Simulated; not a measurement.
# Cu: normal modes and further scans

The task, for Cu: get the zone-centre phonons and freeze in mode 4 at growing amplitude.

Method: DFT PBEsol, scalar-relativistic, plane waves, PAW.

**1. The structure to begin with**

The structure is tetragonal, space group I4/mmm (No. 139). The conventional cell has a = 2.886 Å, b = 2.886 Å, c = 2.752 Å, α = 90.00°, β = 90.00°, γ = 90.00°. Cu (site symmetry 4/mmm) is surrounded by 10 Cu at 2.46 to 2.75 Å.

Coordinates:

```
CELL_PARAMETERS angstrom
1.44279 -1.44279 -1.37608
1.44279 1.44279 -1.37608
2.88559 0.00000 2.75216
ATOMIC_POSITIONS crystal
Cu 0.00000 0.00000 0.00000
Cu 0.50000 0.50000 0.50000
```

It goes back to an entry of the Materials Project, which need not be the stable form.

No relaxation comes first: the listed cell is the starting point.

**2. The undisturbed cell**

File input.yaml:

```yaml
crystal:
  lattice:
    - [1.44279332, -1.44279332, -1.37608145]
    - [1.44279332, 1.44279332, -1.37608145]
    - [2.88558664, 0.0, 2.7521629]
  atoms:
    - { symbol: Cu, position: [0.0, 0.0, 0.0] }
    - { symbol: Cu, position: [0.5, 0.5, 0.5] }
basis:
  ecutwfc: 420
kpoints:
  mp_grid: { grid: [20, 20, 12] }
hamiltonian:
  xc: pbesol
scf:
  occupations: { method: gaussian, width: 0.15 }
output:
  forces: true
  stress: true
  eigenvalues: true
```

Command:

```bash
$ dft run input.yaml --threads 2 --pin off --max-ram 5120MiB --backend cpu --events-out ev --progress --plain --runs-dir out
```

Output, cut to the lines that bear on the results:

```text
Warning: RAYON_NUM_THREADS=2 ignored (pool sized by the plan → 2); use --threads N
[...]
Pseudopotentials: kind: paw
Pseudopotential: Cu, paw, valence charge 19, recommended cutoff 420 eV (normal), Cu.paw
Functional definition: PBEsol
[...]
Crystal: 2 atoms, lattice volume = 22.916 Å³
Basis set: ecut = 420 eV, 449 PW (Γ), exchange–correlation on 36×36×54 points (8 copies of the dense FFT grid, shifted against one another)
Bands: 23, of which v1, the nominal top of the filled ones, is band 19 counted from 1 (18 counted from 0)
Symmetry: 8 space group operations
Space group: I4/mmm (ITA 139), of the structure as read, at distance tolerance 2.8e-5 Å
k-points: 1272 of 4800
[...]
SCF iter   1: F=—  HF=-13177.483497 eV  |F-HF|=—  |Δ(HF+E_count)|=         —  Δρ=2.18e-2  dr2=5.64e-2  ethr=1.77e-3  ⟨swp⟩=5.0  Hψ=106815  notcnv=0
[...]
SCF iter   6: F=-13177.470682 eV  HF=-13177.470682 eV  |F-HF|=9.09e-12  |Δ(HF+E_count)|=   7.38e-9  Δρ=2.06e-7  dr2=2.01e-12  ethr=1.72e-11  ⟨swp⟩=2.6  Hψ=98802  notcnv=0
[...]
SCF converged after 6 iterations
Free energy (F): -13177.470682 eV
[...]
E sigma→0 (E₀):  -13177.466763 eV
Entropy (-TS):   -0.007838 eV (-3.919 meV/atom)
Fermi energy:    17.241154 eV
[...]
--- Forces (eV/Å), atoms counted from 1 ---
  atom   1  Cu     0.00000000     0.00000000     0.00000000
  atom   2  Cu     0.00000000     0.00000000     0.00000000
[...]
--- Stress (GPa, compression-positive) ---
       -1.414354       0.000000       0.140450
        0.000000      -1.294542       0.000000
        0.140450       0.000000      -1.576436
  P = ⅓ Tr σ = -1.4284 GPa (-14.284 kbar)
--- Band table (eV; the first three rows and the last of 1272) ---
  k-point 0: bands = ["-95.0887", "-95.0706", "-52.6663", "-52.5861", "-52.5446", "-52.5445", "-52.5392", "-52.5391", "7.5688", "12.0297", "13.2294", "13.9372", "14.1363", "14.1366", "15.0283", "15.1157", "15.2406", "15.3433", "15.9243", "16.6260", "21.9206", "34.5229", "34.5814"]
[...]
```

Wall time 16 s (2 threads of Intel Xeon Platinum 8488C (Sapphire Rapids), shared host); peak memory 0.84 GiB.

The cell is repeated 2 times, 2 atoms in all. Reference values: F = -13177.4707 eV; pressure -1.43 GPa; largest force 0.000 eV/Å; gap on the mesh none (metal).

**3. Harmonic modes of this cell**

input.yaml: that of step 2 with these lines changed.

```diff
@@ -17,4 +17,8 @@
 output:
-  forces: true
-  stress: true
   eigenvalues: true
+phonons:
+  method: fd
+  supercell: [1, 1, 1]
+  amplitude: 0.02
+  eigenvectors: true
+  dielectric: false
```

Command:

```bash
$ dft run input.yaml --threads 2 --pin off --max-ram 5120MiB --backend cpu --events-out ev --progress --plain --runs-dir out
```

Output, cut to the lines that bear on the results:

```text
Warning: RAYON_NUM_THREADS=2 ignored (pool sized by the plan → 2); use --threads N
[...]
Pseudopotentials: kind: paw
Pseudopotential: Cu, paw, valence charge 19, recommended cutoff 420 eV (normal), Cu.paw
Functional definition: PBEsol
[...]
Crystal: 2 atoms, lattice volume = 22.916 Å³
Basis set: ecut = 420 eV, 449 PW (Γ), exchange–correlation on 36×36×54 points (8 copies of the dense FFT grid, shifted against one another)
Bands: 23, of which v1, the nominal top of the filled ones, is band 19 counted from 1 (18 counted from 0)
Symmetry: 8 space group operations
k-points: 1272 of 4800
[...]
SCF iter   1: F=—  HF=-13177.483497 eV  |F-HF|=—  |Δ(HF+E_count)|=         —  Δρ=2.18e-2  dr2=5.64e-2  ethr=1.77e-3  ⟨swp⟩=5.0  Hψ=106815  notcnv=0
[...]
Symmetry: 2 space group operations
[...]
E sigma→0 (E₀):  -13177.466763 eV
Entropy (-TS):   -0.007838 eV (-3.919 meV/atom)
Fermi energy:    17.241154 eV
[...]
--- Forces (eV/Å), atoms counted from 1 ---
  atom   1  Cu     0.00000000     0.00000000     0.00000000
  atom   2  Cu    -0.00000000     0.00000000     0.00000000
[...]
--- Band table (eV; the first three rows and the last of 1272) ---
[... band rows left out ...]
[...]
--- Phonons: 2 displaced members + reference (amplitude 0.02 Å, Σ member SCF iterations 14) ---
  symmetry images taken by strict's conditions (phonons.symmetry_images: auto; settled by no image being taken that strict refuses)
  ASR residual: 1.386e-4 → 0.000e0 eV/Å²; symmetrization residual: 1.436e-3 eV/Å²
  largest component of a force at the reference: 3.9e-30 eV/Å
  ASR residual per site (eV/Å²): 1.39e-4 1.39e-4
  Γ frequencies (cm⁻¹): 0.00 0.00 0.00 38.20 176.67 257.34
  density of states and harmonic sums: on the 26×26×16 q-mesh, interpolated from the force constants of a 1×1×1 supercell (no non-analytic term)
  largest difference from the sums on the solved wave vectors: F 6.86e-1 eV, S 9.44e-4 and C_V 2.58e-4 eV/K
[...]
```

Run time: 98 s. Hardware: 2 threads of Intel Xeon Platinum 8488C (Sapphire Rapids), shared host; peak memory 1.7 GiB.

The modes, lowest first (cm⁻¹, without the LO–TO term): 1: 0, 2: 0, 3: 0, 4: 38, 5: 177, 6: 257. The cell doubles the primitive one, so its zone centre also holds the primitive cell's point q = (0, 1/2, 0). Three modes near zero are the rigid translations.

**4. Next: a frozen normal mode**

Mode 4 of the phonon run on this cell, counted from the lowest, is frozen in: each atom moves by x times its row below, so x is the largest displacement.

```
atom      ux     uy      uz
 Cu1  -0.725  0.000   0.689
 Cu2   0.725  0.000  -0.689
```

**5. x = -0.400 Å**

File input.yaml:

```yaml
crystal:
  lattice:
    - [1.44279332, -1.44279332, -1.37608145]
    - [1.44279332, 1.44279332, -1.37608145]
    - [2.88558664, 0.0, 2.7521629]
  atoms:
    - { symbol: Cu, position: [0.1003045095, 0.1003045095, 0.0001308338] }
    - { symbol: Cu, position: [0.3996954905, 0.3996954905, 0.4998691662] }
basis:
  ecutwfc: 420
kpoints:
  mp_grid: { grid: [20, 20, 12] }
hamiltonian:
  xc: pbesol
scf:
  occupations: { method: gaussian, width: 0.15 }
output:
  forces: true
  stress: true
  eigenvalues: true
```

Command:

```bash
$ dft run input.yaml --threads 2 --pin off --max-ram 5120MiB --backend cpu --events-out ev --progress --plain --runs-dir out
```

Output, cut to the lines that bear on the results:

```text
Warning: RAYON_NUM_THREADS=2 ignored (pool sized by the plan → 2); use --threads N
[...]
Pseudopotentials: kind: paw
Pseudopotential: Cu, paw, valence charge 19, recommended cutoff 420 eV (normal), Cu.paw
Functional definition: PBEsol
[...]
Crystal: 2 atoms, lattice volume = 22.916 Å³
Basis set: ecut = 420 eV, 449 PW (Γ), exchange–correlation on 36×36×54 points (8 copies of the dense FFT grid, shifted against one another)
Bands: 23, of which v1, the nominal top of the filled ones, is band 19 counted from 1 (18 counted from 0)
Symmetry: 4 space group operations
Space group: C2/m (ITA 12), of the structure as read, at distance tolerance 2.8e-5 Å
k-points: 1272 of 4800
[...]
SCF iter   1: F=—  HF=-13177.271407 eV  |F-HF|=—  |Δ(HF+E_count)|=         —  Δρ=2.25e-2  dr2=6.02e-2  ethr=1.77e-3  ⟨swp⟩=5.0  Hψ=107184  notcnv=0
[...]
SCF iter   6: F=-13177.257766 eV  HF=-13177.257766 eV  |F-HF|=9.31e-9  |Δ(HF+E_count)|=   9.38e-8  Δρ=5.01e-6  dr2=2.41e-9  ethr=2.63e-10  ⟨swp⟩=3.8  Hψ=122363  notcnv=0
[...]
SCF converged after 6 iterations
Free energy (F): -13177.257766 eV
[...]
E sigma→0 (E₀):  -13177.254638 eV
Entropy (-TS):   -0.006255 eV (-3.128 meV/atom)
Fermi energy:    17.239616 eV
[...]
--- Forces (eV/Å), atoms counted from 1 ---
  atom   1  Cu    -0.42637599     0.00000000     0.85440540
  atom   2  Cu     0.42637599     0.00000000    -0.85440540
[...]
--- Stress (GPa, compression-positive) ---
        6.815366       0.000000       1.762341
        0.000000      -8.431014       0.000000
        1.762341       0.000000      13.859239
  P = ⅓ Tr σ = 4.0812 GPa (40.812 kbar)
--- Band table (eV; the first three rows and the last of 1272) ---
  k-point 0: bands = ["-95.1170", "-95.0910", "-52.7455", "-52.6032", "-52.5712", "-52.5659", "-52.5509", "-52.5415", "7.5729", "12.0657", "13.4487", "13.6984", "14.0793", "14.5495", "14.7298", "14.9563", "15.1276", "15.1963", "15.6205", "16.6379", "21.9615", "35.9208", "36.0262"]
[...]
```

Run time: 19 s. Hardware: 2 threads of Intel Xeon Platinum 8488C (Sapphire Rapids), shared host; peak memory 0.84 GiB.

**6. Point x = 0.300 Å**

input.yaml: that of step 5 with these lines changed.

```diff
@@ -6,4 +6,4 @@
   atoms:
-    - { symbol: Cu, position: [0.1003045095, 0.1003045095, 0.0001308338] }
-    - { symbol: Cu, position: [0.3996954905, 0.3996954905, 0.4998691662] }
+    - { symbol: Cu, position: [-0.0752283821, -0.0752283821, -9.81253e-05] }
+    - { symbol: Cu, position: [0.5752283821, 0.5752283821, 0.5000981253] }
 basis:
```

Command:

```bash
$ dft run input.yaml --threads 2 --pin off --max-ram 5120MiB --backend cpu --events-out ev --progress --plain --runs-dir out
```

Output, cut to the lines that bear on the results:

```text
Warning: RAYON_NUM_THREADS=2 ignored (pool sized by the plan → 2); use --threads N
[...]
Pseudopotentials: kind: paw
Pseudopotential: Cu, paw, valence charge 19, recommended cutoff 420 eV (normal), Cu.paw
Functional definition: PBEsol
[...]
Crystal: 2 atoms, lattice volume = 22.916 Å³
Basis set: ecut = 420 eV, 449 PW (Γ), exchange–correlation on 36×36×54 points (8 copies of the dense FFT grid, shifted against one another)
Bands: 23, of which v1, the nominal top of the filled ones, is band 19 counted from 1 (18 counted from 0)
Symmetry: 4 space group operations
Space group: C2/m (ITA 12), of the structure as read, at distance tolerance 2.8e-5 Å
k-points: 1272 of 4800
[...]
SCF iter   1: F=—  HF=-13177.402461 eV  |F-HF|=—  |Δ(HF+E_count)|=         —  Δρ=2.20e-2  dr2=5.72e-2  ethr=1.77e-3  ⟨swp⟩=5.0  Hψ=107207  notcnv=0
[...]
SCF iter   6: F=-13177.389499 eV  HF=-13177.389499 eV  |F-HF|=3.57e-8  |Δ(HF+E_count)|=   8.83e-9  Δρ=7.41e-6  dr2=4.20e-8  ethr=8.43e-11  ⟨swp⟩=3.0  Hψ=112393  notcnv=0
[...]
SCF converged after 6 iterations
Free energy (F): -13177.389499 eV
[...]
E sigma→0 (E₀):  -13177.386259 eV
Entropy (-TS):   -0.006480 eV (-3.240 meV/atom)
Fermi energy:    17.238955 eV
[...]
--- Forces (eV/Å), atoms counted from 1 ---
  atom   1  Cu     0.21699827     0.00000000    -0.41636764
  atom   2  Cu    -0.21699827     0.00000000     0.41636764
[...]
--- Stress (GPa, compression-positive) ---
        2.168852       0.000000      -0.551511
        0.000000      -5.842674       0.000000
       -0.551513       0.000000       7.116343
  P = ⅓ Tr σ = 1.1475 GPa (11.475 kbar)
--- Band table (eV; the first three rows and the last of 1272) ---
  k-point 0: bands = ["-95.0973", "-95.0767", "-52.6942", "-52.5780", "-52.5579", "-52.5552", "-52.5498", "-52.5336", "7.5686", "12.0365", "13.3641", "13.8226", "14.2631", "14.4669", "14.6892", "14.9993", "15.0867", "15.4979", "15.5748", "16.6284", "21.9350", "35.3647", "35.3830"]
[...]
```

It took 17 s on 2 threads of Intel Xeon Platinum 8488C (Sapphire Rapids), shared host; peak memory 0.84 GiB.

**7. x = -0.200 Å**

input.yaml: that of step 6 with these lines changed.

```diff
@@ -6,4 +6,4 @@
   atoms:
-    - { symbol: Cu, position: [-0.0752283821, -0.0752283821, -9.81253e-05] }
-    - { symbol: Cu, position: [0.5752283821, 0.5752283821, 0.5000981253] }
+    - { symbol: Cu, position: [0.0501522547, 0.0501522547, 6.54169e-05] }
+    - { symbol: Cu, position: [0.4498477453, 0.4498477453, 0.4999345831] }
 basis:
```

Command:

```bash
$ dft run input.yaml --threads 2 --pin off --max-ram 5120MiB --backend cpu --events-out ev --progress --plain --runs-dir out
```

Output, cut to the lines that bear on the results:

```text
[...]
SCF converged after 6 iterations
Free energy (F): -13177.447390 eV
[...]
E sigma→0 (E₀):  -13177.443746 eV
Entropy (-TS):   -0.007288 eV (-3.644 meV/atom)
Fermi energy:    17.239058 eV
[...]
--- Forces (eV/Å), atoms counted from 1 ---
  atom   1  Cu    -0.08591151     0.00000000     0.14789795
  atom   2  Cu     0.08591151     0.00000000    -0.14789795
[...]
--- Stress (GPa, compression-positive) ---
       -0.232329       0.000000      -0.649724
        0.000000      -3.367186       0.000000
       -0.649724       0.000000       2.283294
  P = ⅓ Tr σ = -0.4387 GPa (-4.387 kbar)
--- Band table (eV; the first three rows and the last of 1272) ---
  k-point 0: bands = ["-95.0878", "-95.0694", "-52.6700", "-52.5686", "-52.5583", "-52.5462", "-52.5398", "-52.5323", "7.5678", "12.0320", "13.2949", "13.9175", "14.2603", "14.2683", "14.8454", "15.0648", "15.1316", "15.4604", "15.7307", "16.6252", "21.9244", "34.8935", "34.9550"]
[...]
```

Wall time 19 s (2 threads of Intel Xeon Platinum 8488C (Sapphire Rapids), shared host); peak memory 0.83 GiB.

**8. x = 0.100 Å**

input.yaml: that of step 7 with these lines changed.

```diff
@@ -6,4 +6,4 @@
   atoms:
-    - { symbol: Cu, position: [0.0501522547, 0.0501522547, 6.54169e-05] }
-    - { symbol: Cu, position: [0.4498477453, 0.4498477453, 0.4999345831] }
+    - { symbol: Cu, position: [-0.0250761274, -0.0250761274, -3.27084e-05] }
+    - { symbol: Cu, position: [0.5250761274, 0.5250761274, 0.5000327084] }
 basis:
```

Command:

```bash
$ dft run input.yaml --threads 2 --pin off --max-ram 5120MiB --backend cpu --events-out ev --progress --plain --runs-dir out
```

Output, cut to the lines that bear on the results:

```text
[...]
SCF converged after 6 iterations
Free energy (F): -13177.466589 eV
[...]
E sigma→0 (E₀):  -13177.462590 eV
Entropy (-TS):   -0.007997 eV (-3.998 meV/atom)
Fermi energy:    17.237577 eV
[...]
--- Forces (eV/Å), atoms counted from 1 ---
  atom   1  Cu     0.03012140     0.00000000    -0.03705590
  atom   2  Cu    -0.03012140     0.00000000     0.03705590
[...]
--- Stress (GPa, compression-positive) ---
       -1.168055       0.000000      -0.200764
        0.000000      -1.864186       0.000000
       -0.200763       0.000000      -0.597100
  P = ⅓ Tr σ = -1.2098 GPa (-12.098 kbar)
--- Band table (eV; the first three rows and the last of 1272) ---
  k-point 0: bands = ["-95.0881", "-95.0701", "-52.6661", "-52.5816", "-52.5479", "-52.5446", "-52.5389", "-52.5374", "7.5684", "12.0304", "13.2465", "13.9475", "14.1527", "14.1801", "14.9781", "15.1086", "15.2065", "15.3682", "15.8747", "16.6254", "21.9209", "34.6149", "34.6774"]
[...]
```

Run time: 15 s. Hardware: 2 threads of Intel Xeon Platinum 8488C (Sapphire Rapids), shared host; peak memory 0.84 GiB.

(Part 1 of 2 ends here.)
